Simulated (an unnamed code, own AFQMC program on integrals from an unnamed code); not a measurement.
**ZrB (quartet): quantum Monte Carlo beside coupled cluster, def2-TZVP**

How near does AFQMC come to the top of the ladder for ZrB (quartet)?

Program: unnamed code, Gaussian basis, and an in-house AFQMC program on its integrals; all values are calculated. Level of theory: def2-TZVP, frozen cores. These are calculated values, not measurements.

The runs, in order: PBE (unrestricted); CCSD(T) on UHF; r2SCAN (unrestricted); PBE0 (unrestricted); B3LYP (unrestricted); CCSDT(Q) on UHF; wB97M-V (unrestricted); CCSD(T) on UHF; B2PLYP (unrestricted); CCSD(T) on UHF; Phaseless AFQMC, CISD trial on UHF; Phaseless AFQMC, single-determinant trial on UHF.

2 further runs of the same task are left out: 2 that didn't finish.

### Step 1. The geometry

The geometry is a PBE0/def2-TZVP stationary point (not a proven minimum). No spin-orbit coupling is included. Elements past krypton take def2 core potentials.

2 atoms, charge 0, spin multiplicity 4.

Atoms are counted from 1 here; the program's logs count them from 0.

Bond lengths: Zr1–B2 2.019 Å.

### Step 2. PBE (unrestricted)

Contents of in.yaml:

```yaml
crystal:
  periodic: [false, false, false]
  atoms:
    - {symbol: Zr, position_ang: [0.000000, 0.000000, 0.000000]}
    - {symbol: B, position_ang: [0.000000, 0.000000, 2.018882]}
basis:
  gaussian: {orbitals: def2-TZVP}
magnetization: {spin_polarized: true, initial_magnetization: 3}
hamiltonian: {xc: {name: PBE}}
output: {orbitals: {seedname: orbitals}}
```

On the command line:

```console
$ dft run in.yaml --threads 1 --pin off --events-out ev --progress --plain --max-ram 5632MiB --backend cpu
```

Output:

```text
Functional definition: PBE
  name "PBE"
  cite "Perdew, Burke & Ernzerhof, Phys. Rev. Lett. 77, 3865 (1996) doi:10.1103/PhysRevLett.77.3865"
  parent pbe
  parameter kappa = 0.804
  parameter beta = 0.06672455060314922
  exchange = pbe_x(kappa = kappa, mu = beta*pi^2/3)
  correlation = pbe_c(beta = beta)
490 factors; their error is unknown
mean field evaluation 1: about -1941.9081 eV, gradient 3.2e1 eV
mean field evaluation 2: about -1873.8699 eV, gradient 7.6e1 eV
mean field evaluation 4: about -1937.2079 eV, gradient 3.9e1 eV
mean field evaluation 8: about -1949.2190 eV, gradient 4.8e-1 eV
mean field evaluation 16: about -1949.2188 eV, gradient 3.3e-4 eV
mean field evaluation 32: about -1949.2245 eV, gradient 1.5e-5 eV
mean field evaluation 64: about -1949.0477 eV, gradient 1.1e-1 eV
mean field evaluation 96: about -1948.7134 eV, gradient 8.5e-1 eV
mean field evaluation 128: about -1947.5662 eV, gradient 1.0e1 eV
mean field evaluation 160: about -1949.2130 eV, gradient 9.8e-1 eV
mean field evaluation 192: about -1948.6145 eV, gradient 1.7e0 eV
mean field -1949.22454513 eV, -71.6326808017 hartree, gradient 2.7e-6 eV, S^2 3.915385; 16 other end points of the search recorded, 0 dependent functions left out
reference -1949.22458141 eV, -71.6326821348 hartree; 10, 7 occupied and 61, 64 virtual orbitals, 490 factors
Total energy: -1949.22458141 eV, -71.6326821348 hartree
```

Run time: 17 s. Hardware: 1 thread of AMD EPYC 7R13 (Zen 3), shared host; peak memory 0.69 GiB.

From the report: ⟨S²⟩ of the determinant 3.915 (pure quartet: 3.75).

### Step 3. CCSD(T) on UHF

in.yaml: that of step 2 with these lines changed.

```diff
@@ -8,3 +8,2 @@
 magnetization: {spin_polarized: true, initial_magnetization: 3}
-hamiltonian: {xc: {name: PBE}}
-output: {orbitals: {seedname: orbitals}}
+correlation: {method: ccsd_t, electrons: outside_noble_gas, hamiltonian_folder: ham}
```

On the command line:

```console
$ dft run in.yaml --threads 1 --pin off --events-out ev --progress --plain --max-ram 16896MiB --backend cuda --devices 0, --max-vram 18GiB
```

Output (excerpt; [...] marks lines left out):

```text
Functional definition: HF
  name "HF"
  cite "Fock, Z. Phys. 61, 126 (1930) doi:10.1007/BF01340294"
  parent pbe
[...]
562 factors; integrals over basis functions are off by at most 1.0e-3 eV
[...]
mean field -1932.27439879 eV, -71.0097744131 hartree, gradient 7.6e-6 eV, S^2 4.813011; 46 other end points of the search recorded, 0 dependent functions left out
determinant -1932.27439879 eV, -71.0097744131 hartree, with singles and doubles -1935.95221963 eV, -71.1449318358 hartree
determinant -1932.21857010 eV, -71.0077227463 hartree, with singles and doubles -1936.31215512 eV, -71.1581592211 hartree
determinant -1932.17013447 eV, -71.0059427699 hartree, with singles and doubles -1935.87450906 eV, -71.1420760253 hartree
determinant -1932.16371427 eV, -71.0057068318 hartree, with singles and doubles -1935.87418993 eV, -71.1420642974 hartree
[...]
determinant -1931.99310046 eV, -70.9994368898 hartree, with singles and doubles -1936.40844432 eV, -71.1616977840 hartree
determinant -1931.95180585 eV, -70.9979193410 hartree, with singles and doubles -1936.29809321 eV, -71.1576424556 hartree
determinant -1931.79549315 eV, -70.9921749552 hartree, with singles and doubles -1936.42705380 eV, -71.1623816699 hartree
determinant -1931.30068473 eV, -70.9739910814 hartree, with singles and doubles -1936.11614277 eV, -71.1509559001 hartree
5 core orbitals not correlated: weight in the atoms' cores, before any rotation towards them, 0.995 or more for the frozen orbitals, at most 0.003 for the correlated occupied ones
reference -1931.79549315 eV, -70.9921749552 hartree; 5, 2 occupied and 61, 64 virtual orbitals, 562 factors
second order -4.25612827 eV of doubles, -0.00000000 eV of singles
cycle   1  -4.63156819 eV  change   -7.5e-6 eV  update   2.0e-5
[...]
cycle   4  -4.63156121 eV  change    2.8e-6 eV  update   7.9e-6
perturbative correction -0.36096079 eV, -0.0132650644 hartree
Total energy: -1936.78801515 eV, -71.1756467547 hartree
```

It took 46 s on 1 × NVIDIA H100 80GB HBM3 with 1 thread of AMD EPYC 7R13 (Zen 3), shared host; peak host memory 0.89 GiB.

From the report: ⟨S²⟩ of the determinant 3.780 (pure quartet: 3.75); correlation -4.9925 eV; T1 0.049; largest double amplitude 0.07.

This run also writes the integrals to the folder ham.

### Step 4. r2SCAN (unrestricted)

in.yaml: that of step 3 with these lines changed.

```diff
@@ -8,2 +8,2 @@
 magnetization: {spin_polarized: true, initial_magnetization: 3}
-correlation: {method: ccsd_t, electrons: outside_noble_gas, hamiltonian_folder: ham}
+hamiltonian: {xc: {name: r2SCAN}}
```

On the command line:

```console
$ dft run in.yaml --threads 1 --pin off --events-out ev --progress --plain --max-ram 5632MiB --backend cpu
```

Output (excerpt; [...] marks lines left out):

```text
Functional definition: r2SCAN
  name "r2SCAN"
  cite "Furness, Kaplan, Ning, Perdew & Sun, J. Phys. Chem. Lett. 11, 8208 (2020) doi:10.1021/acs.jpclett.0c02405"
  cite "Furness, Kaplan, Ning, Perdew & Sun, J. Phys. Chem. Lett. 11, 9248 (2020) doi:10.1021/acs.jpclett.0c03077"
  parent r2scan
[...]
490 factors; their error is unknown
[...]
mean field -1950.04882939 eV, -71.6629726895 hartree, gradient 3.6e-6 eV, S^2 4.257001; 21 other end points of the search recorded, 0 dependent functions left out
reference -1950.04885438 eV, -71.6629736078 hartree; 10, 7 occupied and 61, 64 virtual orbitals, 490 factors
Total energy: -1950.04885438 eV, -71.6629736078 hartree
```

It took 50 s on 1 thread of AMD EPYC 7R13 (Zen 3), shared host; peak memory 0.69 GiB.

From the report: ⟨S²⟩ of the determinant 4.257 (pure quartet: 3.75). The determinant is far from a pure spin state, so its energy mixes those of several spin states (harmless only where they are near-degenerate, as at dissociation).

### Step 5. PBE0 (unrestricted)

in.yaml: that of step 4 with these lines changed.

```diff
@@ -8,2 +8,3 @@
 magnetization: {spin_polarized: true, initial_magnetization: 3}
-hamiltonian: {xc: {name: r2SCAN}}
+hamiltonian: {xc: {name: PBE0}}
+output: {orbitals: {seedname: orbitals}}
```

The command is unchanged.

Output (excerpt; [...] marks lines left out):

```text
Functional definition: PBE0
  name "PBE0"
  cite "Adamo & Barone, J. Chem. Phys. 110, 6158 (1999) doi:10.1063/1.478522"
  cite "Perdew, Burke & Ernzerhof, Phys. Rev. Lett. 77, 3865 (1996) doi:10.1103/PhysRevLett.77.3865"
  parent pbe
[...]
568 factors; their error is unknown
[...]
mean field -1948.53829254 eV, -71.6074614842 hartree, gradient 6.2e-6 eV, S^2 3.846374; 7 other end points of the search recorded, 0 dependent functions left out
reference -1948.53831978 eV, -71.6074624853 hartree; 10, 7 occupied and 61, 64 virtual orbitals, 568 factors
Total energy: -1948.53831978 eV, -71.6074624853 hartree
```

Run time: 8 s. Hardware: 1 thread of AMD EPYC 7R13 (Zen 3), shared host; peak memory 0.69 GiB.

From the report: ⟨S²⟩ of the determinant 3.846 (pure quartet: 3.75).

### Step 6. B3LYP (unrestricted)

in.yaml: that of step 5 with these lines changed.

```diff
@@ -8,3 +8,2 @@
 magnetization: {spin_polarized: true, initial_magnetization: 3}
-hamiltonian: {xc: {name: PBE0}}
-output: {orbitals: {seedname: orbitals}}
+hamiltonian: {xc: {name: B3LYP}}
```

The command is unchanged.

Output (excerpt; [...] marks lines left out):

```text
Functional definition: B3LYP
  name "B3LYP"
  cite "Stephens, Devlin, Chabalowski & Frisch, J. Phys. Chem. 98, 11623 (1994) doi:10.1021/j100096a001"
  cite "Becke, Phys. Rev. A 38, 3098 (1988) doi:10.1103/PhysRevA.38.3098"
  cite "Lee, Yang & Parr, Phys. Rev. B 37, 785 (1988) doi:10.1103/PhysRevB.37.785"
  cite "Vosko, Wilk & Nusair, Can. J. Phys. 58, 1200 (1980) doi:10.1139/p80-159"
[...]
524 factors; their error is unknown
[...]
mean field -1950.34367183 eV, -71.6738079492 hartree, gradient 6.2e-6 eV, S^2 3.828039; 10 other end points of the search recorded, 0 dependent functions left out
reference -1950.34384418 eV, -71.6738142831 hartree; 10, 7 occupied and 61, 64 virtual orbitals, 524 factors
Total energy: -1950.34384418 eV, -71.6738142831 hartree
```

It took 12 s on 1 thread of AMD EPYC 7R13 (Zen 3), shared host; peak memory 0.69 GiB.

From the report: ⟨S²⟩ of the determinant 3.828 (pure quartet: 3.75).

### Step 7. CCSDT(Q) on UHF

in.yaml: that of step 6 with these lines changed.

```diff
@@ -8,2 +8,2 @@
 magnetization: {spin_polarized: true, initial_magnetization: 3}
-hamiltonian: {xc: {name: B3LYP}}
+correlation: {method: ccsdt_q, electrons: outside_noble_gas}
```

On the command line:

```console
$ dft run in.yaml --threads 1 --pin off --events-out ev --progress --plain --max-ram 16896MiB --backend cuda --devices 0, --max-vram 18GiB
```

Output (excerpt; [...] marks lines left out):

```text
Functional definition: HF
  name "HF"
  cite "Fock, Z. Phys. 61, 126 (1930) doi:10.1007/BF01340294"
  parent pbe
[...]
988 factors; integrals over basis functions are off by at most 1.6e-7 eV
[...]
mean field -1932.27440501 eV, -71.0097746417 hartree, gradient 7.6e-6 eV, S^2 4.813011; 45 other end points of the search recorded, 0 dependent functions left out
determinant -1932.27440501 eV, -71.0097746417 hartree, with singles and doubles -1935.95221901 eV, -71.1449318131 hartree
determinant -1932.21857586 eV, -71.0077229580 hartree, with singles and doubles -1936.31216068 eV, -71.1581594256 hartree
determinant -1932.17013996 eV, -71.0059429716 hartree, with singles and doubles -1935.87451695 eV, -71.1420763151 hartree
determinant -1932.16371980 eV, -71.0057070349 hartree, with singles and doubles -1935.87419012 eV, -71.1420643042 hartree
[...]
determinant -1931.99310673 eV, -70.9994371202 hartree, with singles and doubles -1936.40844472 eV, -71.1616977985 hartree
determinant -1931.95181251 eV, -70.9979195857 hartree, with singles and doubles -1936.29809631 eV, -71.1576425695 hartree
determinant -1931.79549888 eV, -70.9921751660 hartree, with singles and doubles -1936.42705432 eV, -71.1623816890 hartree
determinant -1931.30069105 eV, -70.9739913134 hartree, with singles and doubles -1936.11614801 eV, -71.1509560928 hartree
5 core orbitals not correlated: weight in the atoms' cores, before any rotation towards them, 0.995 or more for the frozen orbitals, at most 0.003 for the correlated occupied ones
reference -1931.79549889 eV, -70.9921751660 hartree; 5, 2 occupied and 61, 64 virtual orbitals, 988 factors
second order -4.25612849 eV of doubles, -0.00000000 eV of singles
cycle   1  -4.31826304 eV  change   -6.2e-2 eV  update   1.2e-1
[...]
cycle  34  -5.04104387 eV  change    1.5e-7 eV  update   7.7e-7
perturbative correction -0.05058302 eV, -0.0018588917 hartree
Total energy: -1936.88712578 eV, -71.1792890032 hartree
```

It took 56 s on 1 × NVIDIA H100 80GB HBM3 with 1 thread of AMD EPYC 7R13 (Zen 3), shared host; peak host memory 0.92 GiB.

From the report: ⟨S²⟩ of the determinant 3.780 (pure quartet: 3.75); correlation -5.0916 eV; T1 0.050; largest double amplitude 0.12.

### Step 8. wB97M-V (unrestricted)

in.yaml: that of step 7 with these lines changed.

```diff
@@ -8,2 +8,3 @@
 magnetization: {spin_polarized: true, initial_magnetization: 3}
-correlation: {method: ccsdt_q, electrons: outside_noble_gas}
+hamiltonian: {xc: {name: wB97M-V}}
+output: {orbitals: {seedname: orbitals}}
```

On the command line:

```console
$ dft run in.yaml --threads 1 --pin off --events-out ev --progress --plain --max-ram 5632MiB --backend cpu
```

Output (excerpt; [...] marks lines left out):

```text
Functional definition: wB97M-V
  name "wB97M-V"
  cite "Mardirossian & Head-Gordon, J. Chem. Phys. 144, 214110 (2016) doi:10.1063/1.4952647"
  cite "Becke, J. Chem. Phys. 107, 8554 (1997) doi:10.1063/1.475007"
  cite "Vydrov & Van Voorhis, J. Chem. Phys. 133, 244103 (2010) doi:10.1063/1.3521275"
  # Of w^i u^j: cxij and so on, Table III.
[...]
  gx(w, u) = 1 - cx + cx01*u + cx10*w
  gss(w, u) = css00 + css04*u^4 + css10*w + css20*w^2 + css43*w^4*u^3
  gos(w, u) = cos00 + cos10*w + (cos20 + cos21*u)*w^2 + (cos60 + cos61*u)*w^6
[...]
      + integral(e_c_pw_mod_opposite_spin*gos(b97_w_opposite, b97_u_opposite)) + vv10(b, c)
521 factors; their error is unknown
142 factors; integrals over basis functions are off by at most 6.2e-5 eV
[...]
mean field -1946.96612890 eV, -71.5496855361 hartree, gradient 1.9e-6 eV, S^2 4.155819; 13 other end points of the search recorded, 0 dependent functions left out
reference -1946.96616405 eV, -71.5496868279 hartree; 10, 7 occupied and 61, 64 virtual orbitals, 521 factors
Total energy: -1946.96616405 eV, -71.5496868279 hartree
```

It took 42 s on 1 thread of AMD EPYC 7R13 (Zen 3), shared host; peak memory 0.69 GiB.

From the report: ⟨S²⟩ of the determinant 4.156 (pure quartet: 3.75).

### Step 9. CCSD(T) on UHF

Contents of in.yaml:

```yaml
crystal:
  periodic: [false, false, false]
  atoms:
    - {symbol: Zr, position_ang: [0.000000, 0.000000, 0.000000]}
    - {symbol: B, position_ang: [0.000000, 0.000000, 2.018882]}
basis:
  gaussian: {orbitals: def2-TZVPP}
magnetization: {spin_polarized: true, initial_magnetization: 3}
correlation: {method: ccsd_t, electrons: outside_noble_gas}
```

On the command line:

```console
$ dft run in.yaml --threads 1 --pin off --events-out ev --progress --plain --max-ram 16896MiB --backend cuda --devices 0, --max-vram 18GiB
```

Output (excerpt; [...] marks lines left out):

```text
Functional definition: HF
  name "HF"
  cite "Fock, Z. Phys. 61, 126 (1930) doi:10.1007/BF01340294"
  parent pbe
[...]
570 factors; integrals over basis functions are off by at most 1.3e-3 eV
[...]
mean field -1932.32123742 eV, -71.0114957009 hartree, gradient 2.7e-6 eV, S^2 4.814647; 44 other end points of the search recorded, 0 dependent functions left out
determinant -1932.32123742 eV, -71.0114957009 hartree, with singles and doubles -1936.13692683 eV, -71.1517197004 hartree
determinant -1932.25987230 eV, -71.0092405742 hartree, with singles and doubles -1936.48936836 eV, -71.1646716877 hartree
determinant -1932.23325844 eV, -71.0082625329 hartree, with singles and doubles -1936.07605178 eV, -71.1494825833 hartree
determinant -1932.22877839 eV, -71.0080978941 hartree, with singles and doubles -1936.07620703 eV, -71.1494882889 hartree
[...]
determinant -1932.02831423 eV, -71.0007309721 hartree, with singles and doubles -1936.57636035 eV, -71.1678685843 hartree
determinant -1931.98105482 eV, -70.9989942208 hartree, with singles and doubles -1936.43977558 eV, -71.1628491865 hartree
determinant -1931.82768494 eV, -70.9933579818 hartree, with singles and doubles -1936.60072179 eV, -71.1687638505 hartree
determinant -1931.34024319 eV, -70.9754448278 hartree, with singles and doubles -1936.26023216 eV, -71.1562510875 hartree
[...]
5 core orbitals not correlated: weight in the atoms' cores, before any rotation towards them, 0.995 or more for the frozen orbitals, at most 0.003 for the correlated occupied ones
reference -1931.82768494 eV, -70.9933579818 hartree; 5, 2 occupied and 77, 80 virtual orbitals, 570 factors
second order -4.44167507 eV of doubles, -0.00000000 eV of singles
cycle   1  -4.77303732 eV  change   -4.8e-7 eV  update   4.0e-5
[...]
cycle   5  -4.77303579 eV  change    6.2e-7 eV  update   7.9e-6
perturbative correction -0.38934969 eV, -0.0143083371 hartree
Total energy: -1936.99007042 eV, -71.1830721491 hartree
```

Run time: 51 s. Hardware: 1 × NVIDIA H100 80GB HBM3 with 1 thread of AMD EPYC 7R13 (Zen 3), shared host; peak host memory 0.89 GiB.

From the report: ⟨S²⟩ of the determinant 3.780 (pure quartet: 3.75); correlation -5.1624 eV; T1 0.048; largest double amplitude 0.07.

### Step 10. B2PLYP (unrestricted)

Contents of in.yaml:

```yaml
crystal:
  periodic: [false, false, false]
  atoms:
    - {symbol: Zr, position_ang: [0.000000, 0.000000, 0.000000]}
    - {symbol: B, position_ang: [0.000000, 0.000000, 2.018882]}
basis:
  gaussian: {orbitals: def2-TZVP}
magnetization: {spin_polarized: true, initial_magnetization: 3}
hamiltonian: {xc: {name: B2PLYP}}
correlation: {electrons: outside_noble_gas}
```

On the command line:

```console
$ dft run in.yaml --threads 1 --pin off --events-out ev --progress --plain --max-ram 5632MiB --backend cpu
```

Output (excerpt; [...] marks lines left out):

```text
Functional definition: B2PLYP
  name "B2PLYP"
  cite "Grimme, J. Chem. Phys. 124, 034108 (2006) doi:10.1063/1.2148954"
  cite "Becke, Phys. Rev. A 38, 3098 (1988) doi:10.1103/PhysRevA.38.3098"
  cite "Lee, Yang & Parr, Phys. Rev. B 37, 785 (1988) doi:10.1103/PhysRevB.37.785"
[...]
562 factors; integrals over basis functions are off by at most 1.0e-3 eV
[...]
mean field -1943.21158802 eV, -71.4117087035 hartree, gradient 8.3e-6 eV, S^2 4.472920; 20 other end points of the search recorded, 0 dependent functions left out
5 core orbitals not correlated: weight in the atoms' cores, before any rotation towards them, 0.996 or more for the frozen orbitals, at most 0.002 for the correlated occupied ones
reference -1943.21169658 eV, -71.4117126931 hartree; 5, 2 occupied and 61, 64 virtual orbitals, 562 factors
second order -4.83440709 eV of doubles, -0.00000000 eV of singles
Total energy: -1944.51698649 eV, -71.4596812127 hartree
```

Run time: 35 s. Hardware: 1 thread of AMD EPYC 7R13 (Zen 3), shared host; peak memory 0.69 GiB.

From the report: ⟨S²⟩ of the determinant 4.473 (pure quartet: 3.75). The determinant is far from a pure spin state, so its energy mixes those of several spin states (harmless only where they are near-degenerate, as at dissociation).

### Step 11. CCSD(T) on UHF

Contents of in.yaml:

```yaml
crystal:
  periodic: [false, false, false]
  atoms:
    - {symbol: Zr, position_ang: [0.000000, 0.000000, 0.000000]}
    - {symbol: B, position_ang: [0.000000, 0.000000, 2.018882]}
basis:
  gaussian: {orbitals: "def2-QZVPP.json"}
magnetization: {spin_polarized: true, initial_magnetization: 3}
correlation: {method: ccsd_t, electrons: outside_noble_gas}
```

On the command line:

```console
$ dft run in.yaml --threads 1 --pin off --events-out ev --progress --plain --max-ram 16896MiB --backend cuda --devices 0, --max-vram 18GiB
```

Output (excerpt; [...] marks lines left out):

```text
Functional definition: HF
  name "HF"
  cite "Fock, Z. Phys. 61, 126 (1930) doi:10.1007/BF01340294"
  parent pbe
[...]
860 factors; integrals over basis functions are off by at most 1.2e-3 eV
[...]
mean field -1932.39230600 eV, -71.0141074230 hartree, gradient 5.9e-6 eV, S^2 4.815409; 45 other end points of the search recorded, 0 dependent functions left out
determinant -1932.39230600 eV, -71.0141074230 hartree, with singles and doubles -1936.38905488 eV, -71.1609852352 hartree
determinant -1932.32673031 eV, -71.0116975609 hartree, with singles and doubles -1936.73701483 eV, -71.1737725274 hartree
determinant -1932.31191925 eV, -71.0111532643 hartree, with singles and doubles -1936.33663087 eV, -71.1590586885 hartree
determinant -1932.30801400 eV, -71.0110097490 hartree, with singles and doubles -1936.33693493 eV, -71.1590698625 hartree
[...]
determinant -1932.09551877 eV, -71.0032006933 hartree, with singles and doubles -1936.79035868 eV, -71.1757328779 hartree
determinant -1932.05552117 eV, -71.0017308088 hartree, with singles and doubles -1936.63966269 eV, -71.1701949023 hartree
determinant -1931.88977773 eV, -70.9956398498 hartree, with singles and doubles -1936.81765162 eV, -71.1767358748 hartree
determinant -1931.40640743 eV, -70.9778763189 hartree, with singles and doubles -1936.46014007 eV, -71.1635975677 hartree
5 core orbitals not correlated: weight in the atoms' cores, before any rotation towards them, 0.995 or more for the frozen orbitals, at most 0.003 for the correlated occupied ones
reference -1931.88977774 eV, -70.9956398498 hartree; 5, 2 occupied and 128, 131 virtual orbitals, 860 factors
second order -4.66210610 eV of doubles, -0.00000000 eV of singles
cycle   1  -4.92787863 eV  change   -4.7e-6 eV  update   1.6e-5
[...]
cycle   4  -4.92787346 eV  change    2.7e-6 eV  update   8.5e-6
perturbative correction -0.41782302 eV, -0.0153547129 hartree
Total energy: -1937.23547422 eV, -71.1920905723 hartree
```

Run time: 51 s. Hardware: 1 × NVIDIA H100 80GB HBM3 with 1 thread of AMD EPYC 7R13 (Zen 3), shared host; peak host memory 0.98 GiB.

From the report: ⟨S²⟩ of the determinant 3.781 (pure quartet: 3.75); correlation -5.3457 eV; T1 0.049; largest double amplitude 0.05.

(Continued in part 2 of 2.)
